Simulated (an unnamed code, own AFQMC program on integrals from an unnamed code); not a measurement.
# AlGeH₂ (doublet): quantum Monte Carlo beside coupled cluster at scale of all distances = 1.000, cc-pVDZ, part 2 of 2

unnamed code, Gaussian basis, and an in-house AFQMC program on its integrals; all values are calculated; cc-pVDZ, frozen cores. The steps go on from the part before.

### 12 Free-projection AFQMC, CISD trial on UHF

It reads the integrals that the CCSD(T) run on this determinant wrote.

On the command line:

```bash
$ afqmc ham --method free --trial cisd --walkers 60 --time-step 0.03 --max-blocks 80 --target-error 0.00036 --factor-cut 1e-05 --seed 8714 --times 0,0.3,0.6,1.2,1.8,2.4,3.6,4.8,6 --taylor-order 8
```

The program printed:

```text
orbitals 36  electrons 5 4  factors 271 of 595
reference energy -2318.36712492 Eh
CCSD correlation -0.15189477 Eh in 19 cycles, weight of the determinant in the CISD state 0.7684
repeat  energy at the last time / Eh  error
    10  -2318.525916  0.002957
    20  -2318.526544  0.001552
    30  -2318.525099  0.001283
    40  -2318.524150  0.001179
    50  -2318.524407  0.001017
    60  -2318.524478  0.000865
    70  -2318.524532  0.000769
    80  -2318.524518  0.000685
time / (1/Eh)  energy / Eh  error  mean overlap
  0.00  -2318.519025  0.000147  1.3027
  0.30  -2318.520845  0.000176  1.3083
  0.60  -2318.522049  0.000197  1.3039
  1.20  -2318.522899  0.000207  1.3187
  1.80  -2318.523277  0.000290  1.3385
  2.40  -2318.523519  0.000319  1.3554
  3.60  -2318.523386  0.000421  1.3954
  4.80  -2318.523227  0.000525  1.4614
  6.00  -2318.524518  0.000685  1.4937
energy -2318.524518 +/- 0.000685 Eh
```

Energy -63090.2662 ± 0.0186 eV. Caveats: remainder of the start not in the error; start is not spin pure; error above the target.

### 13 CCSD(T) on ROHF

Contents of in.yaml:

```yaml
crystal:
  periodic: [false, false, false]
  atoms:
    - {symbol: Ge, position_ang: [0.000000, 0.000000, 0.733436]}
    - {symbol: Al, position_ang: [0.000000, 0.000000, -1.780769]}
    - {symbol: H, position_ang: [0.000000, -1.374627, -2.593847]}
    - {symbol: H, position_ang: [0.000000, 1.374627, -2.593847]}
basis:
  gaussian: {orbitals: cc-pVDZ}
magnetization: {spin_polarized: false, initial_magnetization: 1}
correlation: {method: ccsd_t, electrons: outside_noble_gas, hamiltonian_folder: ham}
```

On the command line:

```bash
$ dft run in.yaml --threads 1 --pin off --events-out ev --progress --plain --max-ram 1382MiB
```

The program printed, cut to the lines that bear on the results:

```text
Functional definition: HF
  name "HF"
  cite "Fock, Z. Phys. 61, 126 (1930) doi:10.1007/BF01340294"
  parent pbe
[...]
595 factors; integrals over basis functions are off by at most 1.0e-3 eV
[...]
mean field -63085.84165687 eV, -2318.3619197708 hartree, gradient 1.1e-6 eV, S^2 0.750000; 10 other end points of the search recorded, 0 dependent functions left out
[...]
determinant -63085.84165687 eV, -2318.3619197708 hartree, with singles and doubles -63090.12579766 eV, -2318.5193590407 hartree
determinant -63085.51366663 eV, -2318.3498663516 hartree, with singles and doubles -63089.77158132 eV, -2318.5063418304 hartree
determinant -63084.36003108 eV, -2318.3074710272 hartree, with singles and doubles -63088.81775924 eV, -2318.4712895154 hartree
determinant -63083.45201474 eV, -2318.2741020422 hartree, with singles and doubles -63087.83302760 eV, -2318.4351012952 hartree
determinant -63085.84165687 eV, -2318.3619197708 hartree, with singles and doubles -63090.12579882 eV, -2318.5193590835 hartree
determinant -63085.51366663 eV, -2318.3498663516 hartree, with singles and doubles -63089.77185974 eV, -2318.5063520622 hartree
19 core orbitals not correlated: weight in the atoms' cores, before any rotation towards them, 1.000 or more for the frozen orbitals, at most 0.000 for the correlated occupied ones
reference -63085.84165687 eV, -2318.3619197708 hartree; 5, 4 occupied and 31, 32 virtual orbitals, 595 factors
second order -3.24915977 eV of doubles, -0.04455921 eV of singles
cycle   1  -4.28414232 eV  change   -3.7e-7 eV  update   1.8e-6
perturbative correction -0.10499716 eV, -0.0038585745 hartree
Total energy: -63090.23079636 eV, -2318.5232176717 hartree
```

Wall time 9 s (1 thread of Intel Xeon 6975P-C (Granite Rapids), shared host).

From the report: correlation -4.3891 eV; T1 0.020; largest double amplitude 0.07.

This run also writes the integrals to the folder ham.

### 14 CCSDT(Q) on ROHF

in.yaml: that of step 13 with these lines changed.

```diff
@@ -10,2 +10,2 @@
 magnetization: {spin_polarized: false, initial_magnetization: 1}
-correlation: {method: ccsd_t, electrons: outside_noble_gas, hamiltonian_folder: ham}
+correlation: {method: ccsdt_q, electrons: outside_noble_gas}
```

Same command.

The program printed, cut to the lines that bear on the results:

```text
Functional definition: HF
  name "HF"
  cite "Fock, Z. Phys. 61, 126 (1930) doi:10.1007/BF01340294"
  parent pbe
[...]
1050 factors; integrals over basis functions are off by at most 2.1e-7 eV
[...]
mean field -63085.84170313 eV, -2318.3619214708 hartree, gradient 8.5e-7 eV, S^2 0.750000; 10 other end points of the search recorded, 0 dependent functions left out
[...]
determinant -63085.84170313 eV, -2318.3619214708 hartree, with singles and doubles -63090.12584269 eV, -2318.5193606955 hartree
determinant -63085.51371065 eV, -2318.3498679694 hartree, with singles and doubles -63089.77162747 eV, -2318.5063435265 hartree
determinant -63084.36007779 eV, -2318.3074727439 hartree, with singles and doubles -63088.81780341 eV, -2318.4712911385 hartree
determinant -63083.45206271 eV, -2318.2741038050 hartree, with singles and doubles -63087.83307374 eV, -2318.4351029907 hartree
determinant -63085.84170313 eV, -2318.3619214708 hartree, with singles and doubles -63090.12584395 eV, -2318.5193607419 hartree
determinant -63085.51371065 eV, -2318.3498679694 hartree, with singles and doubles -63089.77190606 eV, -2318.5063537645 hartree
19 core orbitals not correlated: weight in the atoms' cores, before any rotation towards them, 1.000 or more for the frozen orbitals, at most 0.000 for the correlated occupied ones
reference -63085.84170313 eV, -2318.3619214708 hartree; 5, 4 occupied and 31, 32 virtual orbitals, 1050 factors
second order -3.24919934 eV of doubles, -0.04455911 eV of singles
cycle   1  -3.98618996 eV  change   -6.9e-1 eV  update   8.0e-2
[...]
cycle  17  -4.41922313 eV  change    9.5e-7 eV  update   6.7e-7
perturbative correction -0.00536340 eV, -0.0001971011 hartree
Total energy: -63090.26628966 eV, -2318.5245220265 hartree
```

It took 21 s on 1 thread of Intel Xeon 6975P-C (Granite Rapids), shared host; peak memory 0.26 GiB.

From the report: correlation -4.4246 eV; T1 0.021; largest double amplitude 0.09.

### 15 Phaseless AFQMC, CISD trial on ROHF

It reads the integrals that the CCSD(T) run on this determinant wrote.

On the command line:

```bash
$ afqmc ham --method phaseless --trial cisd --walkers 60 --populations 1 --least-time 40 --time-step 0.005 --steps-per-block 50 --equilibration-blocks 28 --max-blocks 300 --target-error 0.00036 --factor-cut 1e-05 --start spin_pure --seed 7578 --release-times 0.24,0.51,0.99,1.62,2.4 --release-step 0.03 --release-every 4 --taylor-order 6
```

The program printed:

```text
orbitals 36  electrons 5 4  factors 271 of 595
reference energy -2318.36191977 Eh
CCSD correlation -0.15743922 Eh in 12 cycles, weight of the determinant in the CISD state 0.8771
energy of the start -2318.519356 Eh
 block  time / (1/Eh)  mean weight  energy / Eh
     1     0.250  0.9991  -2318.517440
     2     0.500  0.9983  -2318.517180
     3     0.750  1.0016  -2318.518720
     4     1.000  1.0003  -2318.518435
     5     1.250  1.0002  -2318.518232
     6     1.500  1.0005  -2318.519919
     7     1.750  1.0003  -2318.519978
     8     2.000  1.0006  -2318.522005
     9     2.250  0.9990  -2318.523990
    10     2.500  1.0006  -2318.523328
    13     3.250  1.0008  -2318.524857
    17     4.250  0.9991  -2318.521119
    21     5.250  0.9992  -2318.526414
    25     6.250  0.9983  -2318.521791
    29     7.250  1.0005  -2318.524459
    33     8.250  1.0005  -2318.522790
    37     9.250  0.9994  -2318.523691
    41    10.250  0.9987  -2318.522416
    45    11.250  0.9995  -2318.524335
    49    12.250  0.9998  -2318.520558
    53    13.250  1.0002  -2318.522121
    57    14.250  0.9979  -2318.528355
    61    15.250  1.0000  -2318.527418
    65    16.250  0.9994  -2318.523717
    69    17.250  1.0001  -2318.524616
    73    18.250  1.0011  -2318.524645
    77    19.250  1.0015  -2318.528620
    81    20.250  1.0012  -2318.525750
    85    21.250  1.0002  -2318.524590
    89    22.250  1.0008  -2318.521844
    93    23.250  1.0008  -2318.523164
    97    24.250  1.0035  -2318.523798
   101    25.250  0.9995  -2318.523392
   105    26.250  0.9985  -2318.523395
   109    27.250  0.9995  -2318.522486
   113    28.250  0.9990  -2318.526014
   117    29.250  0.9996  -2318.525896
   121    30.250  0.9986  -2318.521663
   125    31.250  0.9997  -2318.524282
   129    32.250  0.9989  -2318.523486
   133    33.250  1.0006  -2318.523631
   137    34.250  1.0003  -2318.527571
   141    35.250  0.9996  -2318.524180
   145    36.250  1.0004  -2318.522866
   149    37.250  1.0012  -2318.522788
   153    38.250  1.0040  -2318.524195
   157    39.250  1.0009  -2318.523449
   161    40.250  1.0009  -2318.524881
   165    41.250  0.9986  -2318.526672
   169    42.250  1.0010  -2318.521852
   173    43.250  1.0009  -2318.527346
   177    44.250  1.0000  -2318.522983
   181    45.250  1.0001  -2318.523834
   185    46.250  1.0005  -2318.523491
blocks merged  error / Eh  count
     1  0.000162  160
     2  0.000201  80
     4  0.000244  40
     8  0.000267  20
    16  0.000236  10
released: time / (1/Eh)  energy / Eh  error  mean overlap
  0.24  -2318.524216  0.000335  0.9939
  0.51  -2318.524063  0.000335  0.9899
  0.99  -2318.524247  0.000404  0.9869
  1.62  -2318.524568  0.000426  0.9753
  2.40  -2318.525187  0.000459  0.9397
energy -2318.523846 +/- 0.000267 Eh
```

Energy -63090.2479 ± 0.0073 eV. Caveats: constraint bias not in the error.

### 16 Phaseless AFQMC, single-determinant trial on ROHF

It reads the integrals that the CCSD(T) run on this determinant wrote.

On the command line:

```bash
$ afqmc ham --method phaseless --trial hf --walkers 120 --populations 1 --least-time 40 --time-step 0.005 --steps-per-block 20 --equilibration-blocks 112 --max-blocks 600 --target-error 0.00108 --factor-cut 1e-05 --start spin_pure --seed 5745 --taylor-order 6
```

The program printed:

```text
orbitals 36  electrons 5 4  factors 271 of 595
reference energy -2318.36191977 Eh
CCSD correlation -0.15743922 Eh in 12 cycles, weight of the determinant in the CISD state 0.8771
energy of the start -2318.361944 Eh
 block  time / (1/Eh)  mean weight  energy / Eh
     1     0.100  1.0000  -2318.384106
     2     0.200  1.0009  -2318.403182
     3     0.300  1.0011  -2318.418813
     4     0.400  1.0005  -2318.434331
     5     0.500  1.0002  -2318.442564
     6     0.600  1.0015  -2318.448635
     7     0.700  1.0015  -2318.455091
     8     0.800  0.9998  -2318.457291
     9     0.900  0.9996  -2318.461405
    10     1.000  0.9996  -2318.474330
    18     1.800  0.9991  -2318.501873
    35     3.500  0.9997  -2318.506767
    52     5.200  1.0002  -2318.524091
    69     6.900  0.9998  -2318.534197
    86     8.600  0.9996  -2318.531278
   103    10.300  1.0005  -2318.511430
   120    12.000  1.0010  -2318.517310
   137    13.700  1.0014  -2318.518338
   154    15.400  0.9997  -2318.517274
   171    17.100  0.9988  -2318.532823
   188    18.800  1.0022  -2318.534237
   205    20.500  1.0004  -2318.521987
   222    22.200  1.0000  -2318.524050
   239    23.900  0.9994  -2318.525905
   256    25.600  1.0001  -2318.527288
   273    27.300  0.9994  -2318.521518
   290    29.000  1.0002  -2318.502199
   307    30.700  0.9997  -2318.520453
   324    32.400  0.9999  -2318.514905
   341    34.100  1.0011  -2318.523183
   358    35.800  0.9997  -2318.531865
   375    37.500  1.0002  -2318.521455
   392    39.200  0.9980  -2318.505763
   409    40.900  0.9999  -2318.512007
   426    42.600  0.9994  -2318.517723
   443    44.300  0.9999  -2318.504699
   460    46.000  1.0015  -2318.539396
   477    47.700  1.0016  -2318.526642
   494    49.400  0.9995  -2318.521025
   511    51.100  1.0013  -2318.518226
   528    52.800  1.0002  -2318.537807
   545    54.500  1.0002  -2318.525835
   562    56.200  0.9987  -2318.524751
   579    57.900  0.9988  -2318.513920
   596    59.600  1.0001  -2318.516042
   613    61.300  0.9997  -2318.526162
   630    63.000  0.9996  -2318.524984
   647    64.700  0.9989  -2318.522700
   664    66.400  0.9994  -2318.508138
   681    68.100  0.9986  -2318.517210
blocks merged  error / Eh  count
     1  0.000398  580
     2  0.000525  290
     4  0.000684  145
     8  0.000868  72
    16  0.001033  36
    32  0.001074  18
    64  0.001251  9
energy -2318.522121 +/- 0.001074 Eh
```

Energy -63090.2010 ± 0.0292 eV. Caveats: constraint bias not in the error.

### 17 Free-projection AFQMC, CISD trial on ROHF

It reads the integrals that the CCSD(T) run on this determinant wrote.

On the command line:

```bash
$ afqmc ham --method free --trial cisd --walkers 60 --time-step 0.03 --max-blocks 80 --target-error 0.00036 --factor-cut 1e-05 --seed 8714 --times 0,0.3,0.6,1.2,1.8,2.4,3.6,4.8,6 --taylor-order 8
```

The program printed:

```text
orbitals 36  electrons 5 4  factors 271 of 595
reference energy -2318.36191977 Eh
CCSD correlation -0.15743922 Eh in 12 cycles, weight of the determinant in the CISD state 0.8771
repeat  energy at the last time / Eh  error
    10  -2318.524203  0.000486
    20  -2318.524439  0.000481
    30  -2318.524721  0.000503
    40  -2318.524249  0.000460
    50  -2318.523839  0.000473
    60  -2318.523891  0.000461
    70  -2318.524125  0.000433
    80  -2318.524090  0.000383
time / (1/Eh)  energy / Eh  error  mean overlap
  0.00  -2318.519261  0.000074  1.1393
  0.30  -2318.521194  0.000092  1.1436
  0.60  -2318.522213  0.000113  1.1485
  1.20  -2318.523543  0.000133  1.1306
  1.80  -2318.523861  0.000152  1.1335
  2.40  -2318.524163  0.000171  1.1382
  3.60  -2318.524373  0.000231  1.1438
  4.80  -2318.524551  0.000317  1.1151
  6.00  -2318.524090  0.000383  1.1386
energy -2318.524090 +/- 0.000383 Eh
```

Energy -63090.2545 ± 0.0104 eV. Caveats: remainder of the start not in the error.

### 18 All levels side by side

On the UHF determinant, counted from CCSDT(Q) (a yardstick, not exact):

```
                                                   level  energy (eV)  from CCSDT(Q) (kcal/mol)  statistical error (kcal/mol)
                                                      HF  -63085.9833                    +98.77                                       
                                                     MP2  -63089.0250                    +28.62                                       
                                                    CCSD  -63090.1166                     +3.45                                       
                                                 CCSD(T)  -63090.2241                     +0.97                                       
                                                CCSDT(Q)  -63090.2662                      0.00                                       
     Phaseless AFQMC, CISD trial, step 0.005, 60 walkers  -63090.2491                     +0.40                          0.28
Free-projection AFQMC, CISD trial, step 0.03, 60 walkers  -63090.2662                      0.00                          0.43
```

On the ROHF determinant, counted from CCSDT(Q) (a yardstick, not exact):

```
                                                             level  energy (eV)  from CCSDT(Q) (kcal/mol)  statistical error (kcal/mol)
                                                                HF  -63085.8417                   +102.03                                       
                                                               MP2  -63089.1354                    +26.08                                       
                                                              CCSD  -63090.1258                     +3.24                                       
                                                           CCSD(T)  -63090.2308                     +0.82                                       
                                                          CCSDT(Q)  -63090.2663                      0.00                                       
               Phaseless AFQMC, CISD trial, step 0.005, 60 walkers  -63090.2479                     +0.42                          0.17
Phaseless AFQMC, single-determinant trial, step 0.005, 120 walkers  -63090.2010                     +1.51                          0.67
          Free-projection AFQMC, CISD trial, step 0.03, 60 walkers  -63090.2545                     +0.27                          0.24
```

The functionals' totals stand on their own zeros and serve differences with other points: PBE -63132.278 eV; r2SCAN -63143.523 eV; PBE0 -63134.431 eV; B3LYP -63146.723 eV; wB97M-V -63141.023 eV; B2PLYP -63130.028 eV.

### 19 Summary of results

What follows sums up all 2 parts.

| quantity | value |
| --- | --- |
| CCSD(T) on UHF from CCSDT(Q) | +0.97 kcal/mol |
| Phaseless AFQMC, CISD trial on UHF from CCSDT(Q) | +0.40 ± 0.28 kcal/mol |
| Free-projection AFQMC, CISD trial on UHF from CCSDT(Q) | 0.00 ± 0.43 kcal/mol |
| CCSD(T) on ROHF from CCSDT(Q) | +0.82 kcal/mol |
| Phaseless AFQMC, CISD trial on ROHF from CCSDT(Q) | +0.42 ± 0.17 kcal/mol |
| Phaseless AFQMC, single-determinant trial on ROHF from CCSDT(Q) | +1.51 ± 0.67 kcal/mol |
| Free-projection AFQMC, CISD trial on ROHF from CCSDT(Q) | +0.27 ± 0.24 kcal/mol |

What this shows: On UHF the phaseless walk with the CISD trial lies +0.40 kcal/mol from CCSDT(Q), within three error bars. Free projection has no constraint; at the last time it gives 0.00 ± 0.43 kcal/mol, and from a start that isn't spin pure other spins can mix in. On ROHF the phaseless walk with the CISD trial lies +0.42 kcal/mol from CCSDT(Q), within three error bars. Free projection has no constraint; at the last time it gives +0.27 ± 0.24 kcal/mol. Error bars are statistical and leave out the constraint, the time step and what remains of the start.
